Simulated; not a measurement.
# GeCN (quartet): correlated methods under varied settings, part 2 of 2

Gaussian basis; the settings change from run to run. Earlier steps stand in the parts before.

### Step 6. CCSD(T) on ROHF/STO-3G

The input, in.yaml:

```yaml
crystal:
  periodic: [false, false, false]
  atoms:
    - {symbol: Ge, position_ang: [0.000000, 0.000000, 1.684600]}
    - {symbol: C, position_ang: [0.000000, 0.000000, -0.262100]}
    - {symbol: N, position_ang: [0.000000, 0.000000, -1.422500]}
basis:
  gaussian: {orbitals: STO-3G, fitting: {mean_field: def2-universal-jkfit}}
magnetization: {spin_polarized: false, initial_magnetization: 3}
hamiltonian: {pseudopotentials: {relativity: none}}
correlation: {method: ccsd_t, electrons: valence}
scf: {lower_state_search: off}
```

Command:

```bash
> dft run in.yaml --threads 1 --pin off --events-out ev --progress --plain --max-ram 2393MiB
```

The program printed (excerpt; [...] marks lines left out):

```text
Functional definition: HF
  name "HF"
  cite "Fock, Z. Phys. 61, 126 (1930) doi:10.1007/BF01340294"
  parent pbe
[...]
418 factors; integrals over basis functions are off by at most 1.6e-2 eV
[...]
mean field -58307.41131344 eV, -2142.7578435859 hartree, gradient 1.9e-6 eV, S^2 3.750000; 0 other end points of the search recorded, 0 dependent functions left out
11 core orbitals not correlated: weight in the atoms' cores, before any rotation towards them, 1.000 or more for the frozen orbitals, at most 0.000 for the correlated occupied ones
reference -58307.41131344 eV, -2142.7578435859 hartree; 13, 10 occupied and 4, 7 virtual orbitals, 418 factors
second order -4.36116351 eV of doubles, -0.00912776 eV of singles
cycle   1  -4.27574971 eV  change    9.5e-2 eV  update   6.8e-2
[...]
cycle  13  -4.59617066 eV  change   -1.1e-5 eV  update   6.6e-6
perturbative correction -0.05771723 eV, -0.0021210692 hartree
Total energy: -58312.06520133 eV, -2142.9288708116 hartree
Checks for a lower state left out: stability, starts, cluster_reference, orbital_swaps, neighbouring_geometries, increment
```

It took 0.39 s on 1 thread of Arm Neoverse V2, shared host.

From the report: correlation -4.6539 eV; T1 0.014; largest double amplitude 0.11.

### Step 7. MP2 on ROHF/cc-pVDZ

The input, in.yaml:

```yaml
crystal:
  periodic: [false, false, false]
  atoms:
    - {symbol: Ge, position_ang: [0.000000, 0.000000, 1.684600]}
    - {symbol: C, position_ang: [0.000000, 0.000000, -0.262100]}
    - {symbol: N, position_ang: [0.000000, 0.000000, -1.422500]}
basis:
  gaussian: {orbitals: cc-pVDZ, point_charges: [{charge: 0.50, position_ang: [3.339, 0.807, 0.820]}]}
magnetization: {spin_polarized: false, initial_magnetization: 3}
correlation: {method: mp2, electrons: outside_noble_gas}
```

Launched as before.

The program printed (excerpt; [...] marks lines left out):

```text
Functional definition: HF
  name "HF"
  cite "Fock, Z. Phys. 61, 126 (1930) doi:10.1007/BF01340294"
  parent pbe
[...]
600 factors; integrals over basis functions are off by at most 8.7e-4 eV
[...]
mean field -58981.90343062 eV, -2167.5449717054 hartree, gradient 1.7e-6 eV, S^2 3.750000; 4 other end points of the search recorded, 0 dependent functions left out
[...]
16 core orbitals not correlated: weight in the atoms' cores, before any rotation towards them, 0.999 or more for the frozen orbitals, at most 0.000 for the correlated occupied ones
reference -58981.90343062 eV, -2167.5449717054 hartree; 8, 5 occupied and 31, 34 virtual orbitals, 600 factors
second order -8.53996677 eV of doubles, -0.01960206 eV of singles
Total energy: -58990.46299946 eV, -2167.8595300582 hartree
```

Run time: 4.3 s. Hardware: 1 thread of Arm Neoverse V2, shared host.

### Step 8. MP2 on ROHF/cc-pVDZ

The input, in.yaml:

```yaml
crystal:
  periodic: [false, false, false]
  atoms:
    - {symbol: Ge, position_ang: [0.000000, 0.000000, 1.684600]}
    - {symbol: C, position_ang: [0.000000, 0.000000, -0.262100]}
    - {symbol: N, position_ang: [0.000000, 0.000000, -1.422500]}
basis:
  gaussian: {orbitals: cc-pVDZ}
magnetization: {spin_polarized: false, initial_magnetization: 3}
correlation: {method: mp2, electrons: valence}
output: {forces: true}
```

Same command.

The program printed (excerpt; [...] marks lines left out):

```text
Functional definition: HF
  name "HF"
  cite "Fock, Z. Phys. 61, 126 (1930) doi:10.1007/BF01340294"
  parent pbe
[...]
600 factors; integrals over basis functions are off by at most 8.7e-4 eV
[...]
mean field -58981.91243619 eV, -2167.5453026537 hartree, gradient 4.4e-6 eV, S^2 3.750000; 3 other end points of the search recorded, 0 dependent functions left out
[...]
11 core orbitals not correlated: weight in the atoms' cores, before any rotation towards them, 1.000 or more for the frozen orbitals, at most 0.000 for the correlated occupied ones
reference -58981.91243619 eV, -2167.5453026537 hartree; 13, 10 occupied and 31, 34 virtual orbitals, 600 factors
second order -8.96698435 eV of doubles, -0.03991392 eV of singles
[...]
Total energy: -58990.91933446 eV, -2167.8763000602 hartree
Atom 0 at     0.000000     0.000000     1.684600 Å, force    -0.000000    -0.000000    -1.088347 eV/Å
Atom 1 at     0.000000     0.000000    -0.262100 Å, force     0.000000     0.000000     4.600939 eV/Å
Atom 2 at     0.000000     0.000000    -1.422500 Å, force    -0.000000    -0.000000    -3.512592 eV/Å
Dipole moment:     0.000000     0.000000     0.765387 e Å
```

Wall time 3.9 s (1 thread of Arm Neoverse V2, shared host).

### Step 9. CCSD(T) on UHF/6-31G

The input, in.yaml:

```yaml
crystal:
  periodic: [false, false, false]
  atoms:
    - {symbol: Ge, position_ang: [0.000000, 0.000000, 1.684600]}
    - {symbol: C, position_ang: [0.000000, 0.000000, -0.262100]}
    - {symbol: N, position_ang: [0.000000, 0.000000, -1.422500]}
basis:
  gaussian: {orbitals: 6-31G}
magnetization: {spin_polarized: true, initial_magnetization: 3}
correlation: {method: ccsd_t, electrons: outside_noble_gas}
accuracy: high
scf: {lower_state_search: off}
```

Same command.

The program printed (excerpt; [...] marks lines left out):

```text
Functional definition: HF
  name "HF"
  cite "Fock, Z. Phys. 61, 126 (1930) doi:10.1007/BF01340294"
  parent pbe
[...]
852 factors; integrals over basis functions are off by at most 4.8e-9 eV
[...]
mean field -58972.49402519 eV, -2167.1991824337 hartree, gradient 4.3e-8 eV, S^2 3.913841; 0 other end points of the search recorded, 0 dependent functions left out
16 core orbitals not correlated: weight in the atoms' cores, before any rotation towards them, 0.997 or more for the frozen orbitals, at most 0.001 for the correlated occupied ones
reference -58972.49402519 eV, -2167.1991824337 hartree; 8, 5 occupied and 23, 26 virtual orbitals, 852 factors
second order -5.61983956 eV of doubles, -0.00000000 eV of singles
cycle   1  -5.50813898 eV  change    1.1e-1 eV  update   1.1e-1
[...]
cycle  28  -6.18444854 eV  change   8.6e-10 eV  update  9.2e-10
perturbative correction -0.23318539 eV, -0.0085694049 hartree
Total energy: -58978.91165912 eV, -2167.4350261307 hartree
Checks for a lower state left out: stability, starts, cluster_reference, orbital_swaps, neighbouring_geometries, increment
```

Wall time 2 s (1 thread of Arm Neoverse V2, shared host).

From the report: ⟨S²⟩ of the determinant 3.914 (pure quartet: 3.75); correlation -6.4176 eV; T1 0.049; largest double amplitude 0.09.

### Step 10. BCCD on ROHF/6-31G

The input, in.yaml:

```yaml
crystal:
  periodic: [false, false, false]
  atoms:
    - {symbol: Ge, position_ang: [0.000000, 0.000000, 1.684600]}
    - {symbol: C, position_ang: [0.000000, 0.000000, -0.262100]}
    - {symbol: N, position_ang: [0.000000, 0.000000, -1.422500]}
basis:
  gaussian: {orbitals: 6-31G}
magnetization: {spin_polarized: false, initial_magnetization: 3}
correlation: {method: bccd, electrons: valence}
accuracy: high
output: {forces: true}
```

Launched as before.

The program printed (excerpt; [...] marks lines left out):

```text
Functional definition: HF
  name "HF"
  cite "Fock, Z. Phys. 61, 126 (1930) doi:10.1007/BF01340294"
  parent pbe
[...]
852 factors; integrals over basis functions are off by at most 4.8e-9 eV
[...]
mean field -58972.36998767 eV, -2167.1946241387 hartree, gradient 4.1e-8 eV, S^2 3.750000; 2 other end points of the search recorded, 0 dependent functions left out
[...]
determinant -58972.36998767 eV, -2167.1946241387 hartree, with singles and doubles -58982.55709757 eV, -2167.5689935227 hartree
determinant -58970.33174488 eV, -2167.1197200979 hartree, with singles and doubles -58979.86316509 eV, -2167.4699933298 hartree
11 core orbitals not correlated: weight in the atoms' cores, before any rotation towards them, 1.000 or more for the frozen orbitals, at most 0.000 for the correlated occupied ones
reference -58972.36998767 eV, -2167.1946241387 hartree; 13, 10 occupied and 23, 26 virtual orbitals, 852 factors
second order -10.40373711 eV of doubles, -0.02200045 eV of singles
cycle   1  -10.15226950 eV  change    3.5e-2 eV  update   1.1e-2
[...]
cycle  25  -10.15590827 eV  change    2.7e-9 eV  update   2.2e-9
[...]
Total energy: -58982.52589594 eV, -2167.5678468838 hartree
Atom 0 at     0.000000     0.000000     1.684600 Å, force     0.000000    -0.000000    -0.684023 eV/Å
Atom 1 at     0.000000     0.000000    -0.262100 Å, force    -0.000000     0.000000     4.202733 eV/Å
Atom 2 at     0.000000     0.000000    -1.422500 Å, force     0.000000    -0.000000    -3.518710 eV/Å
Dipole moment:    -0.000000     0.000000     0.820897 e Å
```

Run time: 24 s. Hardware: 1 thread of Arm Neoverse V2, shared host; peak memory 0.28 GiB.

From the report: correlation -10.1559 eV; largest double amplitude 0.09.

### Step 11. The runs in one table

```
                                                     level         correlated  functions  energy (eV)    time
                                      MRCISD+Q(5,5)/STO-3G                all         28  -58312.0673   1.6 s
                        CISD/6-31G (beside a point charge)  outside noble gas         47  -58978.2347     5 s
                                         CCSD on UHF/6-31G  outside noble gas         47  -58978.6781     8 s
MRCISD+Q(relaxed)(11,8)/STO-3G (lowest root of an average)  outside noble gas         28  -58312.0644     7 s
                                    CCSD(T) on ROHF/STO-3G            valence         28  -58312.0652  0.39 s
               MP2 on ROHF/cc-pVDZ (beside a point charge)  outside noble gas         55  -58990.4630   4.3 s
                                       MP2 on ROHF/cc-pVDZ            valence         55  -58990.9193   3.9 s
                                      CCSD(T) on UHF/6-31G  outside noble gas         47  -58978.9117     2 s
                                        BCCD on ROHF/6-31G            valence         47  -58982.5259    24 s
```

### Step 12. Summary of results

This closing draws on all 2 parts.

| quantity | value |
| --- | --- |
| runs | 9 |
| quickest | CCSD(T) on ROHF/STO-3G, 0.39 s |
| slowest | BCCD on ROHF/6-31G, 24 s |

In words: Total energies in different bases, with other cores or another treatment of relativity can't be set against each other. «valence» and «outside noble gas» are the program's key words; the logs give how many orbitals each freezes, and for Ga to Kr the 3d shell needn't follow the word's plain sense. BCCD on ROHF/6-31G took 60 times as long as CCSD(T) on ROHF/STO-3G; the jobs differ in more than the method.
